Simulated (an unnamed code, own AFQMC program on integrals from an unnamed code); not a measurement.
# Si₃Ge₂H₁₀+ (doublet): quantum Monte Carlo beside coupled cluster as a vertical ion, def2-SVP

Aim: compute Si₃Ge₂H₁₀+ (doublet) with auxiliary-field quantum Monte Carlo on the same integrals as coupled cluster, and set the energies side by side.

Method: def2-SVP, frozen cores; program: unnamed code, Gaussian basis, and an in-house AFQMC program on its integrals; all values are calculated.

To be run: PBE (unrestricted); CCSD(T) on UHF; r2SCAN (unrestricted); PBE0 (unrestricted); B3LYP (unrestricted); CCSD(T) on UHF; MP2 on UHF; PBE (unrestricted); r2SCAN (unrestricted); PBE0 (unrestricted); B3LYP (unrestricted); wB97M-V (unrestricted); wB97M-V (unrestricted); B2PLYP (unrestricted); B2PLYP (unrestricted); Phaseless AFQMC, CISD trial on UHF.

1 further run of the same task is left out (it didn't finish).

## 1. The geometry

The geometry is that of the parent species, a PBE0/def2-SVP stationary point (not a proven minimum); the ion is not relaxed. No spin-orbit coupling is included. The filled d shell of Ge may be among the frozen orbitals whatever the setting's name suggests; the logs give the count.

15 atoms, charge 1, spin multiplicity 2.

Atoms are counted from 1 here; the program's logs count them from 0.

Bond lengths: Si1–Si2 2.351 Å, Si1–Ge5 2.397 Å, Si1–H6 1.496 Å, Si1–H7 1.498 Å, Si2–Ge3 2.397 Å, Si2–H8 1.498 Å, Si2–H9 1.496 Å, Ge3–Si4 2.403 Å, Ge3–H10 1.543 Å, Ge3–H11 1.541 Å, Si4–Ge5 2.404 Å, Si4–H12 1.496 Å, Si4–H13 1.496 Å, Ge5–H14 1.543 Å, Ge5–H15 1.541 Å. Angles: Si2–Si1–Ge5 103.2°, Si2–Si1–H6 113.7°, Si2–Si1–H7 109.0°, Ge5–Si1–H6 112.8°, Ge5–Si1–H7 109.0°, H6–Si1–H7 108.9°, Si1–Si2–Ge3 103.1°, Si1–Si2–H8 109.0°, Si1–Si2–H9 113.7°, Ge3–Si2–H8 109.0°, Ge3–Si2–H9 112.8°, H8–Si2–H9 108.9°, Si2–Ge3–Si4 105.1°, Si2–Ge3–H10 109.2°, Si2–Ge3–H11 112.6°, Si4–Ge3–H10 109.3°, Si4–Ge3–H11 112.3°, H10–Ge3–H11 108.2° and more.

## 2. PBE (unrestricted)

File in.yaml:

```yaml
crystal:
  periodic: [false, false, false]
  atoms:
    - {symbol: Si, position_ang: [-1.649257, 0.976993, 0.542631]}
    - {symbol: Si, position_ang: [-0.638914, -0.794856, 1.711418]}
    - {symbol: Ge, position_ang: [1.613254, -0.774791, 0.891133]}
    - {symbol: Si, position_ang: [1.433702, -0.120407, -1.414535]}
    - {symbol: Ge, position_ang: [-0.803528, 0.715897, -1.685166]}
    - {symbol: H, position_ang: [-3.143792, 0.962022, 0.601232]}
    - {symbol: H, position_ang: [-1.154404, 2.275255, 1.102685]}
    - {symbol: H, position_ang: [-1.292897, -2.080944, 1.308541]}
    - {symbol: H, position_ang: [-0.716544, -0.656485, 3.198734]}
    - {symbol: H, position_ang: [2.425071, 0.287302, 1.661655]}
    - {symbol: H, position_ang: [2.317455, -2.134882, 1.060288]}
    - {symbol: H, position_ang: [1.667813, -1.291179, -2.316233]}
    - {symbol: H, position_ang: [2.438850, 0.938961, -1.739960]}
    - {symbol: H, position_ang: [-1.653874, -0.332373, -2.432650]}
    - {symbol: H, position_ang: [-0.842936, 2.029477, -2.489762]}
basis:
  gaussian: {orbitals: def2-SVP}
total_charge: 1
magnetization: {spin_polarized: true, initial_magnetization: 1}
hamiltonian: {xc: {name: PBE}}
output: {orbitals: {seedname: orbitals}}
```

The run is started by

```sh
dft run in.yaml --threads 1 --pin off --events-out ev --progress --plain --max-ram 8192MiB --backend cpu
```

What it wrote:

```text
Functional definition: PBE
  name "PBE"
  cite "Perdew, Burke & Ernzerhof, Phys. Rev. Lett. 77, 3865 (1996) doi:10.1103/PhysRevLett.77.3865"
  parent pbe
  parameter kappa = 0.804
  parameter beta = 0.06672455060314922
  exchange = pbe_x(kappa = kappa, mu = beta*pi^2/3)
  correlation = pbe_c(beta = beta)
1870 factors; their error is unknown
mean field evaluation 1: about -136770.4992 eV, gradient 2.0e1 eV
mean field evaluation 2: about -136769.8352 eV, gradient 2.2e1 eV
mean field evaluation 4: about -136772.0763 eV, gradient 6.5e0 eV
mean field evaluation 8: about -136772.0646 eV, gradient 6.1e0 eV
mean field evaluation 16: about -136772.5179 eV, gradient 6.5e-2 eV
mean field evaluation 32: about -136771.7054 eV, gradient 3.8e0 eV
mean field evaluation 64: about -136772.2594 eV, gradient 1.9e-1 eV
mean field -136772.36357743 eV, -5026.2916538326 hartree, gradient 2.9e-6 eV, S^2 0.752585; 10 other end points of the search recorded, 0 dependent functions left out
reference -136772.36362402 eV, -5026.2916555451 hartree; 58, 57 occupied and 110, 111 virtual orbitals, 1870 factors
Total energy: -136772.36362402 eV, -5026.2916555451 hartree
```

It took 63 s on 1 thread of AMD EPYC 7R13 (Zen 3), shared host; peak memory 3.8 GiB.

From the report: ⟨S²⟩ of the determinant 0.753 (pure doublet: 0.75).

## 3. CCSD(T) on UHF

Edit in.yaml of step 2 so:

```diff
@@ -22,3 +22,2 @@
 magnetization: {spin_polarized: true, initial_magnetization: 1}
-hamiltonian: {xc: {name: PBE}}
-output: {orbitals: {seedname: orbitals}}
+correlation: {method: ccsd_t, electrons: outside_noble_gas, hamiltonian_folder: ham}
```

The run is started by

```sh
dft run in.yaml --threads 1 --pin off --events-out ev --progress --plain --max-ram 24576MiB --backend cuda --devices 0, --max-vram 18GiB
```

What it wrote, cut to the lines that bear on the results:

```text
Functional definition: HF
  name "HF"
  cite "Fock, Z. Phys. 61, 126 (1930) doi:10.1007/BF01340294"
  parent pbe
[...]
1649 factors; integrals over basis functions are off by at most 1.3e-3 eV
[...]
mean field -136662.07625424 eV, -5022.2386694611 hartree, gradient 1.9e-6 eV, S^2 0.775801; 13 other end points of the search recorded, 0 dependent functions left out
determinant -136662.07625424 eV, -5022.2386694611 hartree, with singles and doubles -136677.52047878 eV, -5022.8062342442 hartree
determinant -136662.07449382 eV, -5022.2386047669 hartree, with singles and doubles -136677.51840354 eV, -5022.8061579807 hartree
determinant -136662.04103108 eV, -5022.2373750337 hartree, with singles and doubles -136677.53296938 eV, -5022.8066932655 hartree
determinant -136662.03903907 eV, -5022.2373018286 hartree, with singles and doubles -136677.48394096 eV, -5022.8048915042 hartree
[...]
determinant -136662.07625424 eV, -5022.2386694611 hartree, with singles and doubles -136677.54522742 eV, -5022.8071437400 hartree
determinant -136662.07449382 eV, -5022.2386047669 hartree, with singles and doubles -136677.54355068 eV, -5022.8070821209 hartree
determinant -136662.04103108 eV, -5022.2373750337 hartree, with singles and doubles -136677.55537848 eV, -5022.8075167845 hartree
determinant -136662.03903907 eV, -5022.2373018286 hartree, with singles and doubles -136677.49432041 eV, -5022.8052729419 hartree
[...]
43 core orbitals not correlated: weight in the atoms' cores, before any rotation towards them, 1.000 or more for the frozen orbitals, at most 0.000 for the correlated occupied ones
reference -136662.04103108 eV, -5022.2373750337 hartree; 15, 14 occupied and 110, 111 virtual orbitals, 1649 factors
second order -12.86475419 eV of doubles, -0.00000000 eV of singles
cycle   1  -15.51433938 eV  change    8.0e-6 eV  update   6.3e-6
perturbative correction -0.56455497 eV, -0.0207470124 hartree
Total energy: -136678.11992542 eV, -5022.8282635022 hartree
```

Wall time 63 s (1 × NVIDIA H100 80GB HBM3 with 1 thread of AMD EPYC 7R13 (Zen 3), shared host); peak host memory 3.8 GiB.

From the report: ⟨S²⟩ of the determinant 0.778 (pure doublet: 0.75); correlation -16.0789 eV; T1 0.034; largest double amplitude 0.03.

This run also writes the integrals to the folder ham.

## 4. r2SCAN (unrestricted)

Edit in.yaml of step 3 so:

```diff
@@ -22,2 +22,2 @@
 magnetization: {spin_polarized: true, initial_magnetization: 1}
-correlation: {method: ccsd_t, electrons: outside_noble_gas, hamiltonian_folder: ham}
+hamiltonian: {xc: {name: r2SCAN}}
```

The run is started by

```sh
dft run in.yaml --threads 1 --pin off --events-out ev --progress --plain --max-ram 8192MiB --backend cpu
```

What it wrote, cut to the lines that bear on the results:

```text
Functional definition: r2SCAN
  name "r2SCAN"
  cite "Furness, Kaplan, Ning, Perdew & Sun, J. Phys. Chem. Lett. 11, 8208 (2020) doi:10.1021/acs.jpclett.0c02405"
  cite "Furness, Kaplan, Ning, Perdew & Sun, J. Phys. Chem. Lett. 11, 9248 (2020) doi:10.1021/acs.jpclett.0c03077"
  parent r2scan
[...]
1870 factors; their error is unknown
[...]
mean field -136799.81886160 eV, -5027.3006169161 hartree, gradient 4.9e-6 eV, S^2 0.756887; 6 other end points of the search recorded, 0 dependent functions left out
reference -136799.81887769 eV, -5027.3006175076 hartree; 58, 57 occupied and 110, 111 virtual orbitals, 1870 factors
Total energy: -136799.81887769 eV, -5027.3006175076 hartree
```

Run time: 2.2 min. Hardware: 1 thread of AMD EPYC 7R13 (Zen 3), shared host; peak memory 3.8 GiB.

From the report: ⟨S²⟩ of the determinant 0.757 (pure doublet: 0.75).

## 5. PBE0 (unrestricted)

Edit in.yaml of step 4 so:

```diff
@@ -22,2 +22,3 @@
 magnetization: {spin_polarized: true, initial_magnetization: 1}
-hamiltonian: {xc: {name: r2SCAN}}
+hamiltonian: {xc: {name: PBE0}}
+output: {orbitals: {seedname: orbitals}}
```

The command is unchanged.

What it wrote, cut to the lines that bear on the results:

```text
Functional definition: PBE0
  name "PBE0"
  cite "Adamo & Barone, J. Chem. Phys. 110, 6158 (1999) doi:10.1063/1.478522"
  cite "Perdew, Burke & Ernzerhof, Phys. Rev. Lett. 77, 3865 (1996) doi:10.1103/PhysRevLett.77.3865"
  parent pbe
[...]
1649 factors; integrals over basis functions are off by at most 1.3e-3 eV
[...]
mean field -136777.81580148 eV, -5026.4920193708 hartree, gradient 7.9e-6 eV, S^2 0.756599; 7 other end points of the search recorded, 0 dependent functions left out
reference -136777.81583650 eV, -5026.4920206581 hartree; 58, 57 occupied and 110, 111 virtual orbitals, 1649 factors
Total energy: -136777.81583650 eV, -5026.4920206581 hartree
```

Wall time 76 s (1 thread of AMD EPYC 7R13 (Zen 3), shared host); peak memory 3.8 GiB.

From the report: ⟨S²⟩ of the determinant 0.757 (pure doublet: 0.75).

## 6. B3LYP (unrestricted)

Edit in.yaml of step 5 so:

```diff
@@ -22,3 +22,2 @@
 magnetization: {spin_polarized: true, initial_magnetization: 1}
-hamiltonian: {xc: {name: PBE0}}
-output: {orbitals: {seedname: orbitals}}
+hamiltonian: {xc: {name: B3LYP}}
```

Same command.

What it wrote, cut to the lines that bear on the results:

```text
Functional definition: B3LYP
  name "B3LYP"
  cite "Stephens, Devlin, Chabalowski & Frisch, J. Phys. Chem. 98, 11623 (1994) doi:10.1021/j100096a001"
  cite "Becke, Phys. Rev. A 38, 3098 (1988) doi:10.1103/PhysRevA.38.3098"
  cite "Lee, Yang & Parr, Phys. Rev. B 37, 785 (1988) doi:10.1103/PhysRevB.37.785"
  cite "Vosko, Wilk & Nusair, Can. J. Phys. 58, 1200 (1980) doi:10.1139/p80-159"
[...]
1649 factors; integrals over basis functions are off by at most 1.3e-3 eV
[...]
mean field -136806.21581309 eV, -5027.5357005473 hartree, gradient 4.1e-6 eV, S^2 0.754516; 7 other end points of the search recorded, 0 dependent functions left out
reference -136806.21614427 eV, -5027.5357127180 hartree; 58, 57 occupied and 110, 111 virtual orbitals, 1649 factors
Total energy: -136806.21614427 eV, -5027.5357127180 hartree
```

It took 96 s on 1 thread of AMD EPYC 7R13 (Zen 3), shared host; peak memory 3.8 GiB.

From the report: ⟨S²⟩ of the determinant 0.755 (pure doublet: 0.75).

## 7. CCSD(T) on UHF

Edit in.yaml of step 6 so:

```diff
@@ -19,5 +19,5 @@
 basis:
-  gaussian: {orbitals: def2-SVP}
+  gaussian: {orbitals: def2-TZVPP}
 total_charge: 1
 magnetization: {spin_polarized: true, initial_magnetization: 1}
-hamiltonian: {xc: {name: B3LYP}}
+correlation: {method: ccsd_t, electrons: outside_noble_gas}
```

The run is started by

```sh
dft run in.yaml --threads 1 --pin off --events-out ev --progress --plain --max-ram 24576MiB --backend cuda --devices 0, --max-vram 18GiB
```

What it wrote, cut to the lines that bear on the results:

```text
Functional definition: HF
  name "HF"
  cite "Fock, Z. Phys. 61, 126 (1930) doi:10.1007/BF01340294"
  parent pbe
[...]
2127 factors; integrals over basis functions are off by at most 1.0e-3 eV
[...]
mean field -136684.96492372 eV, -5023.0798125499 hartree, gradient 1.8e-6 eV, S^2 0.781879; 15 other end points of the search recorded, 0 dependent functions left out
determinant -136684.96492372 eV, -5023.0798125499 hartree, with singles and doubles -136703.80368516 eV, -5023.7721242634 hartree
determinant -136684.96319468 eV, -5023.0797490089 hartree, with singles and doubles -136703.80167366 eV, -5023.7720503422 hartree
determinant -136684.93362739 eV, -5023.0786624311 hartree, with singles and doubles -136703.81155001 eV, -5023.7724132915 hartree
determinant -136684.92207793 eV, -5023.0782379962 hartree, with singles and doubles -136703.76410444 eV, -5023.7706696988 hartree
[...]
determinant -136684.96492372 eV, -5023.0798125499 hartree, with singles and doubles -136703.39277711 eV, -5023.7570236711 hartree
determinant -136684.96319468 eV, -5023.0797490089 hartree, with singles and doubles -136703.39103403 eV, -5023.7569596141 hartree
determinant -136684.93362739 eV, -5023.0786624311 hartree, with singles and doubles -136703.40150157 eV, -5023.7573442890 hartree
determinant -136684.92207793 eV, -5023.0782379962 hartree, with singles and doubles -136703.34153761 eV, -5023.7551406542 hartree
43 core orbitals not correlated: weight in the atoms' cores, before any rotation towards them, 1.000 or more for the frozen orbitals, at most 0.000 for the correlated occupied ones
reference -136684.93362739 eV, -5023.0786624311 hartree; 15, 14 occupied and 304, 305 virtual orbitals, 2127 factors
second order -15.82968521 eV of doubles, -0.00000000 eV of singles
cycle   1  -18.46787484 eV  change   -6.7e-7 eV  update   5.9e-6
perturbative correction -0.80613436 eV, -0.0296248914 hartree
Total energy: -136704.20763660 eV, -5023.7869692049 hartree
```

Wall time 5.5 min (1 × NVIDIA H100 80GB HBM3 with 1 thread of AMD EPYC 7R13 (Zen 3), shared host); peak host memory 3.8 GiB.

From the report: ⟨S²⟩ of the determinant 0.785 (pure doublet: 0.75); correlation -19.2740 eV; T1 0.033; largest double amplitude 0.02.

## 8. MP2 on UHF

Edit in.yaml of step 7 so:

```diff
@@ -19,5 +19,5 @@
 basis:
-  gaussian: {orbitals: def2-TZVPP}
+  gaussian: {orbitals: "def2-QZVPP.json"}
 total_charge: 1
 magnetization: {spin_polarized: true, initial_magnetization: 1}
-correlation: {method: ccsd_t, electrons: outside_noble_gas}
+correlation: {method: mp2, electrons: outside_noble_gas}
```

Same command.

What it wrote, cut to the lines that bear on the results:

```text
Functional definition: HF
  name "HF"
  cite "Fock, Z. Phys. 61, 126 (1930) doi:10.1007/BF01340294"
  parent pbe
[...]
4169 factors; integrals over basis functions are off by at most 1.0e-3 eV
[...]
mean field -136687.96842848 eV, -5023.1901893140 hartree, gradient 2.3e-6 eV, S^2 0.782145; 7 other end points of the search recorded, 0 dependent functions left out
43 core orbitals not correlated: weight in the atoms' cores, before any rotation towards them, 1.000 or more for the frozen orbitals, at most 0.000 for the correlated occupied ones
reference -136687.96842848 eV, -5023.1901893140 hartree; 15, 14 occupied and 630, 631 virtual orbitals, 4169 factors
second order -16.87225688 eV of doubles, -0.00000000 eV of singles
Total energy: -136704.84068536 eV, -5023.8102333179 hartree
```

Run time: 44 s. Hardware: 1 × NVIDIA H100 80GB HBM3 with 1 thread of AMD EPYC 7R13 (Zen 3), shared host; peak host memory 3.8 GiB.

From the report: ⟨S²⟩ of the determinant 0.782 (pure doublet: 0.75).

## 9. PBE (unrestricted)

Edit in.yaml of step 8 so:

```diff
@@ -19,5 +19,6 @@
 basis:
-  gaussian: {orbitals: "def2-QZVPP.json"}
+  gaussian: {orbitals: def2-TZVP}
 total_charge: 1
 magnetization: {spin_polarized: true, initial_magnetization: 1}
-correlation: {method: mp2, electrons: outside_noble_gas}
+hamiltonian: {xc: {name: PBE}}
+output: {orbitals: {seedname: orbitals}}
```

The command is unchanged.

What it wrote, cut to the lines that bear on the results:

```text
Functional definition: PBE
  name "PBE"
  cite "Perdew, Burke & Ernzerhof, Phys. Rev. Lett. 77, 3865 (1996) doi:10.1103/PhysRevLett.77.3865"
  parent pbe
[...]
1912 factors; their error is unknown
[...]
mean field -136795.00696381 eV, -5027.1237829339 hartree, gradient 6.9e-6 eV, S^2 0.753572; 10 other end points of the search recorded, 0 dependent functions left out
reference -136795.00702667 eV, -5027.1237852442 hartree; 58, 57 occupied and 209, 210 virtual orbitals, 1912 factors
Total energy: -136795.00702667 eV, -5027.1237852442 hartree
```

It took 26 s on 1 × NVIDIA H100 80GB HBM3 with 1 thread of AMD EPYC 7R13 (Zen 3), shared host; peak host memory 3.8 GiB.

From the report: ⟨S²⟩ of the determinant 0.754 (pure doublet: 0.75).

## 10. r2SCAN (unrestricted)

Edit in.yaml of step 9 so:

```diff
@@ -22,3 +22,2 @@
 magnetization: {spin_polarized: true, initial_magnetization: 1}
-hamiltonian: {xc: {name: PBE}}
-output: {orbitals: {seedname: orbitals}}
+hamiltonian: {xc: {name: r2SCAN}}
```

The command is unchanged.

What it wrote, cut to the lines that bear on the results:

```text
Functional definition: r2SCAN
  name "r2SCAN"
  cite "Furness, Kaplan, Ning, Perdew & Sun, J. Phys. Chem. Lett. 11, 8208 (2020) doi:10.1021/acs.jpclett.0c02405"
  cite "Furness, Kaplan, Ning, Perdew & Sun, J. Phys. Chem. Lett. 11, 9248 (2020) doi:10.1021/acs.jpclett.0c03077"
  parent r2scan
[...]
1912 factors; their error is unknown
[...]
mean field -136822.04966020 eV, -5028.1175836962 hartree, gradient 1.2e-6 eV, S^2 0.759202; 8 other end points of the search recorded, 0 dependent functions left out
reference -136822.04968181 eV, -5028.1175844903 hartree; 58, 57 occupied and 209, 210 virtual orbitals, 1912 factors
Total energy: -136822.04968181 eV, -5028.1175844903 hartree
```

Run time: 24 s. Hardware: 1 × NVIDIA H100 80GB HBM3 with 1 thread of AMD EPYC 7R13 (Zen 3), shared host; peak host memory 3.8 GiB.

From the report: ⟨S²⟩ of the determinant 0.759 (pure doublet: 0.75).

## 11. PBE0 (unrestricted)

Edit in.yaml of step 10 so:

```diff
@@ -22,2 +22,3 @@
 magnetization: {spin_polarized: true, initial_magnetization: 1}
-hamiltonian: {xc: {name: r2SCAN}}
+hamiltonian: {xc: {name: PBE0}}
+output: {orbitals: {seedname: orbitals}}
```

Same command.

What it wrote, cut to the lines that bear on the results:

```text
Functional definition: PBE0
  name "PBE0"
  cite "Adamo & Barone, J. Chem. Phys. 110, 6158 (1999) doi:10.1063/1.478522"
  cite "Perdew, Burke & Ernzerhof, Phys. Rev. Lett. 77, 3865 (1996) doi:10.1103/PhysRevLett.77.3865"
  parent pbe
[...]
2046 factors; their error is unknown
[...]
mean field -136800.34610589 eV, -5027.3199927863 hartree, gradient 9.2e-6 eV, S^2 0.758448; 7 other end points of the search recorded, 0 dependent functions left out
reference -136800.34615274 eV, -5027.3199945080 hartree; 58, 57 occupied and 209, 210 virtual orbitals, 2046 factors
Total energy: -136800.34615274 eV, -5027.3199945080 hartree
```

Run time: 26 s. Hardware: 1 × NVIDIA H100 80GB HBM3 with 1 thread of AMD EPYC 7R13 (Zen 3), shared host; peak host memory 3.8 GiB.

From the report: ⟨S²⟩ of the determinant 0.758 (pure doublet: 0.75).

## 12. B3LYP (unrestricted)

Edit in.yaml of step 11 so:

```diff
@@ -22,3 +22,2 @@
 magnetization: {spin_polarized: true, initial_magnetization: 1}
-hamiltonian: {xc: {name: PBE0}}
-output: {orbitals: {seedname: orbitals}}
+hamiltonian: {xc: {name: B3LYP}}
```

Launched as before.

What it wrote, cut to the lines that bear on the results:

```text
Functional definition: B3LYP
  name "B3LYP"
  cite "Stephens, Devlin, Chabalowski & Frisch, J. Phys. Chem. 98, 11623 (1994) doi:10.1021/j100096a001"
  cite "Becke, Phys. Rev. A 38, 3098 (1988) doi:10.1103/PhysRevA.38.3098"
  cite "Lee, Yang & Parr, Phys. Rev. B 37, 785 (1988) doi:10.1103/PhysRevB.37.785"
  cite "Vosko, Wilk & Nusair, Can. J. Phys. 58, 1200 (1980) doi:10.1139/p80-159"
[...]
2001 factors; their error is unknown
[...]
mean field -136828.93457374 eV, -5028.3705996021 hartree, gradient 1.6e-6 eV, S^2 0.755607; 9 other end points of the search recorded, 0 dependent functions left out
reference -136828.93496121 eV, -5028.3706138414 hartree; 58, 57 occupied and 209, 210 virtual orbitals, 2001 factors
Total energy: -136828.93496121 eV, -5028.3706138414 hartree
```

It took 32 s on 1 × NVIDIA H100 80GB HBM3 with 1 thread of AMD EPYC 7R13 (Zen 3), shared host; peak host memory 3.8 GiB.

From the report: ⟨S²⟩ of the determinant 0.756 (pure doublet: 0.75).

## 13. wB97M-V (unrestricted)

Edit in.yaml of step 12 so:

```diff
@@ -22,2 +22,3 @@
 magnetization: {spin_polarized: true, initial_magnetization: 1}
-hamiltonian: {xc: {name: B3LYP}}
+hamiltonian: {xc: {name: wB97M-V}}
+output: {orbitals: {seedname: orbitals}}
```

Launched as before.

What it wrote, cut to the lines that bear on the results:

```text
Functional definition: wB97M-V
  name "wB97M-V"
  cite "Mardirossian & Head-Gordon, J. Chem. Phys. 144, 214110 (2016) doi:10.1063/1.4952647"
  cite "Becke, J. Chem. Phys. 107, 8554 (1997) doi:10.1063/1.475007"
  cite "Vydrov & Van Voorhis, J. Chem. Phys. 133, 244103 (2010) doi:10.1063/1.3521275"
  # Of w^i u^j: cxij and so on, Table III.
[...]
  gx(w, u) = 1 - cx + cx01*u + cx10*w
  gss(w, u) = css00 + css04*u^4 + css10*w + css20*w^2 + css43*w^4*u^3
  gos(w, u) = cos00 + cos10*w + (cos20 + cos21*u)*w^2 + (cos60 + cos61*u)*w^6
[...]
      + integral(e_c_pw_mod_opposite_spin*gos(b97_w_opposite, b97_u_opposite)) + vv10(b, c)
1968 factors; their error is unknown
486 factors; integrals over basis functions are off by at most 8.6e-6 eV
[...]
mean field -136815.37372084 eV, -5027.8722474499 hartree, gradient 4.8e-6 eV, S^2 0.757322; 6 other end points of the search recorded, 0 dependent functions left out
reference -136815.37379275 eV, -5027.8722500923 hartree; 58, 57 occupied and 209, 210 virtual orbitals, 1968 factors
Total energy: -136815.37379275 eV, -5027.8722500923 hartree
```

Run time: 53 s. Hardware: 1 × NVIDIA H100 80GB HBM3 with 1 thread of AMD EPYC 7R13 (Zen 3), shared host; peak host memory 3.8 GiB.

From the report: ⟨S²⟩ of the determinant 0.757 (pure doublet: 0.75).

(Continued in part 2 of 2.)
